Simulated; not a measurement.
# Na2Al2B2O7: core levels, part 3 of 3

Wanted: core-level energies of Na2Al2B2O7, as photoemission would probe them. The cell is a refined structure from the COD. Planned: a relaxation, then the dielectric response, then core holes.

DFT, PBE, plane-wave PAW, default files, scalar-relativistic. The steps go on from the part before.

**4. Core holes**

The input, input.yaml:

```yaml
crystal:
  lattice:
    - [4.8113, 0.0, 0.0]
    - [-2.40565, 4.1667080252, 0.0]
    - [0.0, 0.0, 15.2781]
  atoms:
    - { symbol: Na, position: [0.0, 0.0, 0.0] }
    - { symbol: Na, position: [0.0, 0.0, 0.5] }
    - { symbol: Na, position: [0.0, 0.0, 0.25] }
    - { symbol: Na, position: [0.0, 0.0, 0.75] }
    - { symbol: Al, position: [0.3333333333, 0.6666666667, 0.6372062717] }
    - { symbol: Al, position: [0.3333333333, 0.6666666667, 0.8627937283] }
    - { symbol: Al, position: [0.6666666667, 0.3333333333, 0.3627937283] }
    - { symbol: Al, position: [0.6666666667, 0.3333333333, 0.1372062717] }
    - { symbol: B, position: [0.3333333333, 0.6666666667, 0.102370784] }
    - { symbol: B, position: [0.3333333333, 0.6666666667, 0.397629216] }
    - { symbol: B, position: [0.6666666667, 0.3333333333, 0.897629216] }
    - { symbol: B, position: [0.6666666667, 0.3333333333, 0.602370784] }
    - { symbol: O, position: [0.9597879545, 0.6121101409, 0.8975978312] }
    - { symbol: O, position: [0.3878898591, 0.3476778136, 0.8975978312] }
    - { symbol: O, position: [0.6523221864, 0.0402120455, 0.8975978312] }
    - { symbol: O, position: [0.3878898591, 0.0402120455, 0.6024021688] }
    - { symbol: O, position: [0.6523221864, 0.6121101409, 0.6024021688] }
    - { symbol: O, position: [0.9597879545, 0.3476778136, 0.6024021688] }
    - { symbol: O, position: [0.0402120455, 0.3878898591, 0.1024021688] }
    - { symbol: O, position: [0.6121101409, 0.6523221864, 0.1024021688] }
    - { symbol: O, position: [0.3476778136, 0.9597879545, 0.1024021688] }
    - { symbol: O, position: [0.6121101409, 0.9597879545, 0.3975978312] }
    - { symbol: O, position: [0.3476778136, 0.3878898591, 0.3975978312] }
    - { symbol: O, position: [0.0402120455, 0.6523221864, 0.3975978312] }
    - { symbol: O, position: [0.6666666667, 0.3333333333, 0.25] }
    - { symbol: O, position: [0.3333333333, 0.6666666667, 0.75] }
kpoints:
  mp_grid: { grid: [5, 5, 2] }
scf:
  occupations: { method: fixed }
hamiltonian:
  xc: pbe
  pseudopotentials: { kind: paw }
output:
  forces: true
  efg:
    quadrupole_moments_barn: { Na: 0.104, Al: 0.1466, B: 0.04059, O: -0.02558 }
    contact_densities: true
  core_levels:
    shells: { O: "1s", Na: "1s", B: "1s", Al: "2p" }
    counted_from: valence_top
    eps_inf: [2.602, 2.602, 2.316]
    add_spin: false
```

The run is started by

```console
> dft run input.yaml --threads 1 --pin off --max-ram 3072MiB --backend cpu --events-out ev --progress --plain --runs-dir out
```

Output:

```text
Warning: RAYON_NUM_THREADS=1 ignored (pool sized by the plan → 1); use --threads N
[... 11 set-up lines as earlier in the session ...]
Crystal: 26 atoms, lattice volume = 306.284 Å³
Basis set: ecut = 420 eV, 5895 PW (Γ), exchange–correlation on 72×72×216 points (8 copies of the dense FFT grid, shifted against one another)
Bands: 98, of which v1, the nominal top of the filled ones, is band 72 counted from 1 (71 counted from 0)
[... 2 set-up lines as earlier in the session ...]
k-points: 10 of 50
[... 12 set-up lines as earlier in the session ...]
SCF iter   1: F=—  HF=-16695.244419 eV  |F-HF|=—  |Δ(HF+E_count)|=         —  Δρ=1.44e-3  dr2=8.04e-3  ethr=1.77e-3  ⟨swp⟩=5.0  Hψ=3429  notcnv=0  defer=239
preconditioner: auto → Resta (q_TF=auto, 2.406 Å⁻¹)  ε∞=2.8  [insulator: Δε(μ)=4.476 eV  Ē_g=18.427 eV  n_scr=64 (ndim 8)  ℏωp=24.7 eV  f_vac=0.065  ε∞_Penn≈2.8]
SCF iter   2: F=—  HF=-16695.243552 eV  |F-HF|=—  |Δ(HF+E_count)|=   8.67e-4  Δρ=7.61e-4  dr2=1.12e-3  ethr=5.58e-6  ⟨swp⟩=2.6  Hψ=1824  notcnv=0  defer=240
SCF iter   3: F=—  HF=-16695.245018 eV  |F-HF|=—  |Δ(HF+E_count)|=   1.47e-3  Δρ=2.98e-4  dr2=2.51e-4  ethr=7.80e-7  ⟨swp⟩=2.0  Hψ=1258  notcnv=0  defer=240
SCF iter   4: F=—  HF=-16695.245275 eV  |F-HF|=—  |Δ(HF+E_count)|=   2.57e-4  Δρ=1.12e-4  dr2=3.31e-5  ethr=1.74e-7  ⟨swp⟩=2.0  Hψ=1258  notcnv=0  defer=240
SCF iter   5: F=—  HF=-16695.245879 eV  |F-HF|=—  |Δ(HF+E_count)|=   6.04e-4  Δρ=3.19e-5  dr2=2.06e-6  ethr=2.30e-8  ⟨swp⟩=2.0  Hψ=1541  notcnv=0  defer=239
SCF iter   6: F=—  HF=-16695.245881 eV  |F-HF|=—  |Δ(HF+E_count)|=   2.30e-6  Δρ=1.03e-5  dr2=2.93e-7  ethr=1.43e-9  ⟨swp⟩=2.0  Hψ=1499  notcnv=0  defer=239
SCF iter   7: F=-16695.245882 eV  HF=-16695.245882 eV  |F-HF|=9.04e-9  |Δ(HF+E_count)|=   3.86e-7  Δρ=4.44e-6  dr2=4.41e-8  ethr=6.94e-11  ⟨swp⟩=17.3  Hψ=6725  notcnv=0
SCF 1 converged in 7 iterations: F = -16695.245882 eV  dr2 = 4.41e-8
── core hole 1/6: 1s of Na 0 ──
── 1s of Na 0: 1063.925 eV over the cell without the hole, in 11 iterations ──
── core hole 2/6: 1s of Na 2 ──
── 1s of Na 2: 1066.017 eV over the cell without the hole, in 12 iterations ──
── core hole 3/6: 2p of Al 4 ──
── 2p of Al 4: 69.021 eV over the cell without the hole, in 12 iterations ──
── core hole 4/6: 1s of B 8 ──
── 1s of B 8: 186.223 eV over the cell without the hole, in 58 iterations ──
── core hole 5/6: 1s of O 12 ──
── 1s of O 12: 525.870 eV over the cell without the hole, in 12 iterations ──
── core hole 6/6: 1s of O 24 ──
── 1s of O 24: 524.545 eV over the cell without the hole, in 12 iterations ──
SCF converged after 7 iterations
Free energy (F): -16695.245882 eV
Harris-Foulkes:  -16695.245882 eV  (|F-HF|=9.04e-9)
Internal energy: -16695.245882 eV  (E = F + TS)
E sigma→0 (E₀):  -16695.245882 eV
Fermi energy:    2.824199 eV
--- Per-component energies (eV) ---
  E_band       = -1177.028189
  E_kinetic    = 3271.571054
  E_local      = -11283.488847  (includes V_loc(G=0)·N_el)
  E_nonlocal   = 1222.644900
  E_hartree    = 4054.100895
  E_xc         = -1485.528906
  E_vxc        = -1797.960791  (∫ρ·V_xc dr)
  E_paw        = -5461.661627  (= ΣΔE_a)
  E_vpaw       = -698.043997  (= ΣTr[D̂ρ^β])
  E_aug_tail   = 0.035411  (compensation charges beyond the density's cutoff)
  E_ewald      = -7012.918762
  E_smearing   = -0.000000  (= −TS)
  E_closure    = -0.000000  (closes the sum)
  Σ components = -16695.245882   (vs F -16695.245882, Δ=0.00e0)
--- Forces (eV/Å), atoms counted from 1 ---
  atom   1  Na     0.00000000     0.00000000     0.00000000
  atom   2  Na     0.00000000    -0.00000000     0.00000000
  atom   3  Na     0.00000000    -0.00000000    -0.00000000
  atom   4  Na     0.00000000     0.00000000     0.00000000
  atom   5  Al     0.00000000     0.00000000     0.00058448
  atom   6  Al    -0.00000000     0.00000000    -0.00058448
  atom   7  Al    -0.00000000    -0.00000000    -0.00058448
  atom   8  Al     0.00000000    -0.00000000     0.00058448
  atom   9  B      0.00000000     0.00000000    -0.00248187
  atom  10  B     -0.00000000     0.00000000     0.00248187
  atom  11  B     -0.00000000    -0.00000000     0.00248187
  atom  12  B      0.00000000    -0.00000000    -0.00248187
  atom  13  O     -0.00294592    -0.00474486    -0.00072518
  atom  14  O      0.00558213    -0.00017881    -0.00072518
  atom  15  O     -0.00263621     0.00492367    -0.00072518
  atom  16  O      0.00263621     0.00492367     0.00072518
  atom  17  O      0.00294592    -0.00474486     0.00072518
  atom  18  O     -0.00558213    -0.00017881     0.00072518
  atom  19  O      0.00294592     0.00474486     0.00072518
  atom  20  O     -0.00558213     0.00017881     0.00072518
  atom  21  O      0.00263621    -0.00492367     0.00072518
  atom  22  O     -0.00263621    -0.00492367    -0.00072518
  atom  23  O     -0.00294592     0.00474486    -0.00072518
  atom  24  O      0.00558213     0.00017881    -0.00072518
  atom  25  O      0.00000000    -0.00000000    -0.00000000
  atom  26  O      0.00000000     0.00000000     0.00000000
  max |Σ_I F_I| component: 1.21e-17 eV/Å
--- PAW observables at the nuclei: V_zz in 10²¹ V/m², potentials from the cell's mean, atoms counted from 1 ---
  atom   1  Na V_zz =    -1.079223   η = 0.0000   by run symmetry: allowed   C_q = -2.7139 MHz
            electrostatic potential = -978.256469 V   contact ρ = 5904.366995 e/Å³
  atom   2  Na V_zz =    -1.079223   η = 0.0000   by run symmetry: allowed   C_q = -2.7139 MHz
            electrostatic potential = -978.256469 V   contact ρ = 5904.366995 e/Å³
  atom   3  Na V_zz =    -0.152862   η = 0.0000   by run symmetry: allowed   C_q = -0.3844 MHz
            electrostatic potential = -976.230189 V   contact ρ = 5903.815849 e/Å³
  atom   4  Na V_zz =    -0.152862   η = 0.0000   by run symmetry: allowed   C_q = -0.3844 MHz
            electrostatic potential = -976.230189 V   contact ρ = 5903.815849 e/Å³
  atom   5  Al V_zz =    -0.377706   η = 0.0000   by run symmetry: allowed   C_q = -1.3389 MHz
            electrostatic potential = -1226.670968 V   contact ρ = 10080.158516 e/Å³
  atom   6  Al V_zz =    -0.377706   η = 0.0000   by run symmetry: allowed   C_q = -1.3389 MHz
            electrostatic potential = -1226.670968 V   contact ρ = 10080.158516 e/Å³
  atom   7  Al V_zz =    -0.377706   η = 0.0000   by run symmetry: allowed   C_q = -1.3389 MHz
            electrostatic potential = -1226.670968 V   contact ρ = 10080.158516 e/Å³
  atom   8  Al V_zz =    -0.377706   η = 0.0000   by run symmetry: allowed   C_q = -1.3389 MHz
            electrostatic potential = -1226.670968 V   contact ρ = 10080.158516 e/Å³
  atom   9  B  V_zz =    +2.519633   η = 0.0000   by run symmetry: allowed   C_q = +2.4729 MHz
            electrostatic potential = -320.558634 V   contact ρ = 486.522327 e/Å³
  atom  10  B  V_zz =    +2.519633   η = 0.0000   by run symmetry: allowed   C_q = +2.4729 MHz
            electrostatic potential = -320.558634 V   contact ρ = 486.522327 e/Å³
  atom  11  B  V_zz =    +2.519633   η = 0.0000   by run symmetry: allowed   C_q = +2.4729 MHz
            electrostatic potential = -320.558634 V   contact ρ = 486.522327 e/Å³
  atom  12  B  V_zz =    +2.519633   η = 0.0000   by run symmetry: allowed   C_q = +2.4729 MHz
            electrostatic potential = -320.558634 V   contact ρ = 486.522327 e/Å³
  atom  13  O  V_zz =    +6.572849   η = 0.6988   by run symmetry: allowed   C_q = -4.0654 MHz
            electrostatic potential = -619.477211 V   contact ρ = 2154.375037 e/Å³
  atom  14  O  V_zz =    +6.572849   η = 0.6988   by run symmetry: allowed   C_q = -4.0654 MHz
            electrostatic potential = -619.477211 V   contact ρ = 2154.375037 e/Å³
  atom  15  O  V_zz =    +6.572849   η = 0.6988   by run symmetry: allowed   C_q = -4.0654 MHz
            electrostatic potential = -619.477211 V   contact ρ = 2154.375037 e/Å³
  atom  16  O  V_zz =    +6.572849   η = 0.6988   by run symmetry: allowed   C_q = -4.0654 MHz
            electrostatic potential = -619.477211 V   contact ρ = 2154.375037 e/Å³
  atom  17  O  V_zz =    +6.572849   η = 0.6988   by run symmetry: allowed   C_q = -4.0654 MHz
            electrostatic potential = -619.477211 V   contact ρ = 2154.375037 e/Å³
  atom  18  O  V_zz =    +6.572849   η = 0.6988   by run symmetry: allowed   C_q = -4.0654 MHz
            electrostatic potential = -619.477211 V   contact ρ = 2154.375037 e/Å³
  atom  19  O  V_zz =    +6.572849   η = 0.6988   by run symmetry: allowed   C_q = -4.0654 MHz
            electrostatic potential = -619.477211 V   contact ρ = 2154.375037 e/Å³
  atom  20  O  V_zz =    +6.572849   η = 0.6988   by run symmetry: allowed   C_q = -4.0654 MHz
            electrostatic potential = -619.477211 V   contact ρ = 2154.375037 e/Å³
  atom  21  O  V_zz =    +6.572849   η = 0.6988   by run symmetry: allowed   C_q = -4.0654 MHz
            electrostatic potential = -619.477211 V   contact ρ = 2154.375037 e/Å³
  atom  22  O  V_zz =    +6.572849   η = 0.6988   by run symmetry: allowed   C_q = -4.0654 MHz
            electrostatic potential = -619.477211 V   contact ρ = 2154.375037 e/Å³
  atom  23  O  V_zz =    +6.572849   η = 0.6988   by run symmetry: allowed   C_q = -4.0654 MHz
            electrostatic potential = -619.477211 V   contact ρ = 2154.375037 e/Å³
  atom  24  O  V_zz =    +6.572849   η = 0.6988   by run symmetry: allowed   C_q = -4.0654 MHz
            electrostatic potential = -619.477211 V   contact ρ = 2154.375037 e/Å³
  atom  25  O  V_zz =    +3.267128   η = 0.0000   by run symmetry: allowed   C_q = -2.0208 MHz
            electrostatic potential = -620.043507 V   contact ρ = 2154.479578 e/Å³
  atom  26  O  V_zz =    +3.267128   η = 0.0000   by run symmetry: allowed   C_q = -2.0208 MHz
            electrostatic potential = -620.043507 V   contact ρ = 2154.479578 e/Å³
--- Band table (eV; the first three rows and the last of 10) ---
  k-point 0: bands = ["-46.9409", "-46.9409", "-45.1119", "-45.1119", "-18.8589", "-18.8589", "-18.8589", "-18.8589", "-18.8424", "-18.8423", "-17.0815", "-17.0815", "-17.0815", "-17.0815", "-17.0692", "-17.0679", "-15.7345", "-15.6941", "-15.5700", "-15.5275", "-13.9750", "-13.9750", "-13.9725", "-13.9725", "-13.9262", "-13.9262", "-13.9236", "-13.9236", "-13.1178", "-13.1138", "-3.7875", "-3.6558", "-3.5616", "-3.4247", "-2.0928", "-2.0928", "-2.0708", "-2.0708", "-2.0487", "-2.0487", "-2.0271", "-2.0271", "-1.5693", "-1.2080", "-1.0783", "-0.3498", "0.1268", "0.5818", "1.2433", "1.2433", "1.3150", "1.3150", "1.6234", "1.7158", "1.7158", "1.7535", "1.7535", "1.7629", "1.7685", "1.8800", "2.0703", "2.0703", "2.1067", "2.1067", "2.1872", "2.1872", "2.3766", "2.3766", "2.6736", "2.6736", "2.7998", "2.7998", "7.3204", "8.1604", "9.1032", "9.6116", "9.8982", "10.6559", "11.0261", "11.1897", "11.2733", "12.5727", "12.7529", "12.7529", "12.7661", "12.7661", "13.7811", "14.2624", "14.2624", "14.3076", "14.3076", "14.4845", "14.5859", "14.9798", "14.9798", "15.0226", "15.3962", "15.3962"]
  k-point 1: bands = ["-46.9409", "-46.9409", "-45.1119", "-45.1119", "-18.8589", "-18.8589", "-18.8589", "-18.8589", "-18.8424", "-18.8424", "-17.0815", "-17.0815", "-17.0815", "-17.0815", "-17.0685", "-17.0685", "-15.7169", "-15.7169", "-15.5462", "-15.5462", "-13.9738", "-13.9738", "-13.9738", "-13.9738", "-13.9249", "-13.9249", "-13.9249", "-13.9249", "-13.1158", "-13.1158", "-3.7404", "-3.7404", "-3.4743", "-3.4743", "-2.0844", "-2.0844", "-2.0844", "-2.0844", "-2.0354", "-2.0354", "-2.0354", "-2.0354", "-1.4613", "-1.4613", "-0.6917", "-0.6917", "0.4024", "0.4024", "1.2765", "1.2765", "1.2765", "1.2765", "1.6702", "1.6702", "1.7373", "1.7373", "1.7373", "1.7373", "1.8482", "1.8482", "2.0817", "2.0817", "2.0817", "2.0817", "2.2779", "2.2779", "2.2779", "2.2779", "2.7475", "2.7475", "2.7475", "2.7475", "7.6324", "7.6324", "9.7293", "9.7293", "9.9222", "9.9222", "10.9336", "10.9336", "12.2268", "12.2268", "12.7594", "12.7594", "12.7594", "12.7594", "13.8217", "13.8217", "14.2835", "14.2835", "14.2835", "14.2835", "15.1465", "15.1465", "15.1465", "15.1465", "15.4391", "15.4391"]
  k-point 2: bands = ["-46.9409", "-46.9409", "-45.1119", "-45.1119", "-18.8607", "-18.8607", "-18.8591", "-18.8591", "-18.8419", "-18.8419", "-17.0906", "-17.0905", "-17.0830", "-17.0830", "-17.0586", "-17.0577", "-15.6244", "-15.5907", "-15.5002", "-15.4656", "-14.0999", "-14.0724", "-14.0583", "-14.0329", "-13.9893", "-13.9882", "-13.9587", "-13.9580", "-13.0916", "-13.0882", "-3.6595", "-3.5378", "-3.4476", "-3.3195", "-2.1888", "-2.1645", "-2.1456", "-2.1148", "-1.8497", "-1.8306", "-1.8178", "-1.7993", "-1.3814", "-1.0865", "-0.9373", "-0.3796", "0.0666", "0.3716", "1.1439", "1.1551", "1.1710", "1.2109", "1.4591", "1.5532", "1.5718", "1.5907", "1.7242", "1.7617", "1.7940", "1.8212", "1.8503", "1.9378", "1.9611", "2.1044", "2.2377", "2.2487", "2.2878", "2.3410", "2.5541", "2.6730", "2.7124", "2.7733", "7.8954", "8.6370", "9.5394", "9.7083", "9.9903", "10.4980", "11.1404", "11.2014", "11.6044", "12.1684", "12.6956", "12.8506", "12.8525", "12.9859", "13.5283", "13.5438", "13.5903", "13.7389", "14.0669", "14.1463", "14.1696", "14.4772", "14.9193", "15.0321", "15.3041", "15.6404"]
  k-point 9: bands = ["-46.9408", "-46.9408", "-45.1119", "-45.1119", "-18.8637", "-18.8637", "-18.8603", "-18.8603", "-18.8409", "-18.8409", "-17.1022", "-17.1021", "-17.0911", "-17.0910", "-17.0375", "-17.0375", "-15.3079", "-15.3061", "-15.3011", "-15.2995", "-14.3784", "-14.3736", "-14.2941", "-14.2898", "-14.0886", "-14.0880", "-14.0302", "-14.0299", "-13.0454", "-13.0453", "-3.1159", "-3.0943", "-2.9374", "-2.9219", "-2.5263", "-2.4942", "-2.3007", "-2.2783", "-1.4152", "-1.4116", "-1.3593", "-1.3521", "-0.7591", "-0.7495", "-0.5019", "-0.4614", "-0.2430", "-0.2370", "0.2666", "0.3258", "0.4955", "0.6219", "1.1446", "1.2461", "1.3308", "1.3628", "1.5514", "1.5593", "1.6114", "1.6892", "1.8287", "1.8988", "1.9130", "1.9514", "2.2132", "2.2901", "2.6802", "2.6895", "2.7381", "2.7409", "2.7682", "2.7777", "9.7879", "9.8251", "10.3585", "10.3735", "10.4354", "10.4588", "10.6397", "10.6931", "11.5807", "11.7383", "11.7628", "11.9790", "12.4995", "12.5644", "12.9458", "12.9712", "13.2304", "13.2838", "13.6922", "13.8719", "13.8969", "14.0217", "14.4497", "14.4934", "15.3397", "15.6158"]
--- Core levels from the valence top (as output.core_levels.counted_from types it; a hole's nearest image at 4.8 Å) ---
  the holes have no spin, as output.core_levels.add_spin types it
  atom         alike  shell      binding/eV   shift/eV difference/eV images/eV   SCF
  Na 0             2     1s        1066.803     +0.000      1063.925    +0.087    11
  Na 2             2     1s        1068.861     +2.059      1066.017    +0.087    12
  Al 4             4     2p          71.889     +0.000        69.021    +0.087    12
  B 8              4     1s         188.959     +0.000       186.223    +0.087    58
  O 12            12     1s         528.764     +0.000       525.870    +0.087    12
  O 24             2     1s         527.309     -1.455       524.545    +0.087    12
  the dataset of Na with a 1s hole: scattering error 0.043 eV (0.000 eV in the local channel); free atom: scalar-relativistic, large and small components
  the dataset of Al with a 2p hole: scattering error 0.001 eV (0.004 eV in the local channel); free atom: scalar-relativistic, large and small components
  the two lines of Al's 2p: 2p1/2 +0.276 eV and 2p3/2 -0.138 eV off its levels, 1 : 2 in strength
  the dataset of B with a 1s hole: scattering error 0.000 eV (0.000 eV in the local channel); free atom: scalar-relativistic, large and small components
  the dataset of O with a 1s hole: scattering error 0.001 eV (0.001 eV in the local channel); free atom: scalar-relativistic, large and small components
  Na 0 1s: no_plateau, small_cell
  Na 2 1s: band_overlap_at_count, no_plateau, small_cell, unresolved_pair_at_count
  Al 4 2p: large_charge_moments, small_cell
  B 8 1s: band_overlap_at_count, large_charge_moments, no_plateau, small_cell, unresolved_pair_at_count
  O 12 1s: band_overlap_at_count, no_plateau, small_cell
  O 24 1s: large_charge_moments, no_plateau, small_cell
  the highest filled level without a hole stands at 2.8242 eV, at the point (0.2000, 0.4000, 0.0000)
  Na 0 1s: the alignment adds -0.0342 eV (standard deviation 0.0925 over 19 far atoms)
  Na 2 1s: the alignment adds -0.0676 eV (standard deviation 0.2774 over 25 far atoms)
  Al 4 2p: the alignment adds -0.0435 eV (standard deviation 0.3182 over 21 far atoms)
  B 8 1s: the alignment adds -0.1749 eV (standard deviation 0.4440 over 22 far atoms)
  O 12 1s: the alignment adds -0.0175 eV (standard deviation 0.1937 over 20 far atoms)
  O 24 1s: the alignment adds -0.1478 eV (standard deviation 0.1765 over 23 far atoms)
  a level is its difference with the images' term at an eps_inf of [2.602, 2.602, 2.316], the alignment and the highest filled level
```

Wall time 5.6 min (1 thread of an x86-64 CPU, shared host); peak memory 1 GiB.

Binding energies from the valence-band top:

```tsv
atom	shell	alike	binding, weighted centre (eV)	shift (eV)	image term (eV)	lines (eV)
Na 1	1s	2	1066.80	+0.00	0.09	one
Na 3	1s	2	1068.86	+2.06	0.09	one
Al 5	2p	4	71.89	+0.00	0.09	2p1/2 72.17, 2p3/2 71.75
B 9	1s	4	188.96	+0.00	0.09	one
O 13	1s	12	528.76	+0.00	0.09	one
O 25	1s	2	527.31	-1.45	0.09	one
```

Atoms are counted from 1 here and from 0 in the log's table.

Simulated Na 1s line (Gaussians 0.9 eV wide):

binding energy (eV), intensity and a bar:
```
  1064.30          0 
  1064.68          0 
  1065.03          0 
  1065.41          0 
  1065.79          3 #
  1066.17         25 ########
  1066.52         76 ########################
  1066.90         97 ##############################
  1067.28         46 ##############
  1067.65          9 ###
  1068.01          9 ###
  1068.39         46 ##############
  1068.76         97 ##############################
  1069.14         76 ########################
  1069.50         25 ########
  1069.87          3 #
  1070.25          0 
  1070.63          0 
  1070.98          0 
  1071.36          0
```

**5. Summary of results**

This closing draws on all 3 parts.

| quantity | value |
| --- | --- |
| ε∞, principal values | 2.32, 2.60, 2.60 |
| Na 1s binding energy | 1066.80 to 1068.86 eV |
| Al 2p binding energy (weighted centre of the two lines) | 71.89 eV; offsets 2p1/2 +0.28 eV, 2p3/2 -0.14 eV |
| B 1s binding energy | 188.96 eV |
| O 1s binding energy | 527.31 to 528.76 eV |
| state (step 2) | gap on the mesh 4.50 eV, largest force 0.006 eV/Å, pressure 3.1 GPa |
| V_zz by site, step 2 (10²¹ V/m²) | Na1 -1.08, Na3 -0.15, Al -0.38, B 2.52, O13 6.57, O25 3.27 |
| largest C_Q in size, step 2 | 4.07 MHz, ¹⁷O at O13 |

**Reading.** The electronic dielectric constant averages 2.5 and is anisotropic (2.3 to 2.6). The 2 Na holes spread over 2.06 eV, enough to resolve in a good spectrum. The 2 O holes spread over 1.45 eV, enough to resolve in a good spectrum. The levels are counted from the valence top. Shifts between sites are more reliable than absolute values, which at this level can be off by an eV or more. Multiplets and satellites aren't calculated. A hole's nearest image is 4.8 Å away in this 26-atom cell. The program doubts some values: band overlap at count (Na, B, O); the hole's higher moments are large (Al, B, O); the potential far from the hole hasn't levelled off (Na, B, O); the cell is too small to check the potential alignment (Na, Al, B, O); unresolved pair at count (Na, B). The largest gradient sits at O13 (1 B at 1.38 Å, 1 Al at 1.76 Å, angle 128°; also 2 Na at 2.37–2.87 Å, 1 Al at 3.20 Å).
